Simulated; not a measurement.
**Zr2O: what a guessed cell relaxes into**

Aim: relax a trial structure of Zr2O and see where it ends.

Computed with an electronic-structure code (DFT PBE, scalar-relativistic, plane waves, PAW, unless a step's input says otherwise).

### 1 Starting point

Symmetry: Fd-3m, No. 227, cubic system. The conventional cell has a = 7.623 Å, b = 7.623 Å, c = 7.623 Å, α = 90.00°, β = 90.00°, γ = 90.00°. Zr (site symmetry -3m) has 6 Zr at 2.70 Å and 6 O at 3.16 Å as nearest neighbours. O (site symmetry -43m) is surrounded by 12 Zr at 3.16 Å.

Structure file:

```cif
data_structure
_symmetry_space_group_name_H-M 'P 1'
_symmetry_Int_Tables_number 1
_cell_length_a 5.3902
_cell_length_b 5.3902
_cell_length_c 5.3902
_cell_angle_alpha 60.000
_cell_angle_beta 60.000
_cell_angle_gamma 60.000
_cell_volume 110.74
loop_
_atom_site_label
_atom_site_type_symbol
_atom_site_fract_x
_atom_site_fract_y
_atom_site_fract_z
_atom_site_occupancy
Zr1 Zr 0.62500 0.12500 0.62500 1
Zr2 Zr 0.62500 0.62500 0.12500 1
Zr3 Zr 0.12500 0.62500 0.62500 1
Zr4 Zr 0.62500 0.62500 0.62500 1
O1 O 0.25000 0.25000 0.25000 1
O2 O 0.00000 0.00000 0.00000 1
```

Recipe of the guess: species swapped into a database cell of PrMg2 (Fd-3m, No. 227), with O on the Pr sites and Zr on the Mg sites. Lengths come from tabulated atomic sizes and are only a guess.

### 2 Probe: one point on a coarse mesh

The input, input.yaml:

```yaml
crystal:
  lattice:
    - [0.0, 3.81146267, 3.81146267]
    - [3.81146267, 0.0, 3.81146267]
    - [3.81146267, 3.81146267, 0.0]
  atoms:
    - { symbol: Zr, position: [0.625, 0.125, 0.625] }
    - { symbol: Zr, position: [0.625, 0.625, 0.125] }
    - { symbol: Zr, position: [0.125, 0.625, 0.625] }
    - { symbol: Zr, position: [0.625, 0.625, 0.625] }
    - { symbol: O, position: [0.25, 0.25, 0.25] }
    - { symbol: O, position: [0.0, 0.0, 0.0] }
basis:
  ecutwfc: 420
kpoints:
  mp_grid: { grid: [4, 4, 4] }
hamiltonian:
  xc: pbe
scf:
  occupations: { method: gaussian, width: 0.1 }
  lower_state_search: "off"
output:
  forces: true
  stress: true
  eigenvalues: true
```

Started as:

```
dft run input.yaml --threads 1 --pin off --max-ram 2560MiB --backend cpu --events-out ev --progress --plain --runs-dir out
```

Log (excerpt; [...] marks lines left out):

```text
Warning: RAYON_NUM_THREADS=1 ignored (pool sized by the plan → 1); use --threads N
[...]
Pseudopotentials: kind: paw
Pseudopotential: Zr, paw, valence charge 12, recommended cutoff 420 eV (normal), Zr.paw
Pseudopotential: O, paw, valence charge 6, recommended cutoff 420 eV (normal), O.paw
Functional definition: PBE
[...]
Crystal: 6 atoms, lattice volume = 110.740 Å³
Basis set: ecut = 420 eV, 2109 PW (Γ), exchange–correlation on 80×80×80 points (8 copies of the dense FFT grid, shifted against one another)
Bands: 36, of which v1, the nominal top of the filled ones, is band 30 counted from 1 (29 counted from 0)
Symmetry: 48 space group operations
Space group: Fd-3m (ITA 227), of the structure as read, at distance tolerance 4.8e-5 Å
[...]
SCF converged after 7 iterations
Free energy (F): -17860.484453 eV
[...]
E sigma→0 (E₀):  -17860.463058 eV
Entropy (-TS):   -0.042789 eV (-7.132 meV/atom)
Fermi energy:    12.201321 eV
[...]
--- Forces (eV/Å), atoms counted from 1 ---
  atom   1  Zr     0.00000000    -0.00000000    -0.00000000
  atom   2  Zr     0.00000000    -0.00000000     0.00000000
  atom   3  Zr     0.00000000    -0.00000000     0.00000000
  atom   4  Zr     0.00000000    -0.00000000    -0.00000000
  atom   5  O      0.00000000     0.00000000    -0.00000000
  atom   6  O      0.00000000     0.00000000     0.00000000
[...]
--- Stress (GPa, compression-positive) ---
        3.686304      -0.000000       0.000000
       -0.000000       3.686304       0.000000
        0.000000      -0.000000       3.686304
  P = ⅓ Tr σ = 3.6863 GPa (36.863 kbar)
--- Band table (eV; the first three rows and the last of 8) ---
[...]
```

Wall time 1.6 s (1 thread of Intel Xeon Platinum 8488C (Sapphire Rapids), shared host); peak memory 0.44 GiB.

The probe gives pressure 3.7 GPa, largest force 0.00 eV/Å, gap on this mesh none (metal). The coarse relaxation is skipped.

### 3 Spin check on a coarse mesh

The input, input.yaml:

```yaml
crystal:
  lattice:
    - [0.0, 3.81146267, 3.81146267]
    - [3.81146267, 0.0, 3.81146267]
    - [3.81146267, 3.81146267, 0.0]
  atoms:
    - { symbol: Zr, position: [0.625, 0.125, 0.625], spin: 1.0 }
    - { symbol: Zr, position: [0.625, 0.625, 0.125], spin: 1.0 }
    - { symbol: Zr, position: [0.125, 0.625, 0.625], spin: 1.0 }
    - { symbol: Zr, position: [0.625, 0.625, 0.625], spin: 1.0 }
    - { symbol: O, position: [0.25, 0.25, 0.25] }
    - { symbol: O, position: [0.0, 0.0, 0.0] }
basis:
  ecutwfc: 420
kpoints:
  mp_grid: { grid: [4, 4, 4] }
hamiltonian:
  xc: pbe
scf:
  occupations: { method: gaussian, width: 0.1 }
  lower_state_search: "off"
output:
  forces: true
  stress: true
  eigenvalues: true
  populations: true
magnetization:
  spin_polarized: true
```

Started as:

```
dft run input.yaml --threads 1 --pin off --max-ram 2560MiB --backend cpu --events-out ev --progress --plain --runs-dir out
```

Log (excerpt; [...] marks lines left out):

```text
[...]
SCF converged after 17 iterations
Magnetization: -0.0000 μB (30.0000 up, 30.0000 down)
Absolute magnetization: 0.0000 μB (∫|ρ↑−ρ↓|, with the PAW one-centre terms)
Spin contamination: 0.0000 ħ² per cell (⟨S²⟩ above its minimum at these occupations)
[...]
        0.000000      -0.000000       3.686030
  P = ⅓ Tr σ = 3.6860 GPa (36.860 kbar)
--- Band table (eV; the first three rows and the last of 16) ---
[...]
--- Löwdin populations: 6 sites ---
  site symbol       q [e]    m [muB]
     0     Zr     11.6177    -0.0000
     1     Zr     11.6177    -0.0000
     2     Zr     11.6177    -0.0000
     3     Zr     11.6177    -0.0000
     4      O      6.6736     0.0000
     5      O      6.6736     0.0000
  spilling = 0.003034 (of n_electrons = 60.000000)
```

It took 6.8 s on 1 thread of Intel Xeon Platinum 8488C (Sapphire Rapids), shared host; peak memory 0.48 GiB.

By site:

| atom | Löwdin electrons |
| --- | --- |
| Zr1 | 11.62 |
| Zr2 | 11.62 |
| Zr3 | 11.62 |
| Zr4 | 11.62 |
| O5 | 6.67 |
| O6 | 6.67 |

The Löwdin counts miss 0.18 of the 60 electrons, which the atomic orbitals do not span, so they are no charges.

The same cell is solved with trial moments on Zr. The largest site moment that stays is 0.00 μB and the cell's total 0.00 μB. The workflow keeps spin only above 0.25 μB on a site, so the next run goes without spin.

(Part 1 of 3 ends here.)
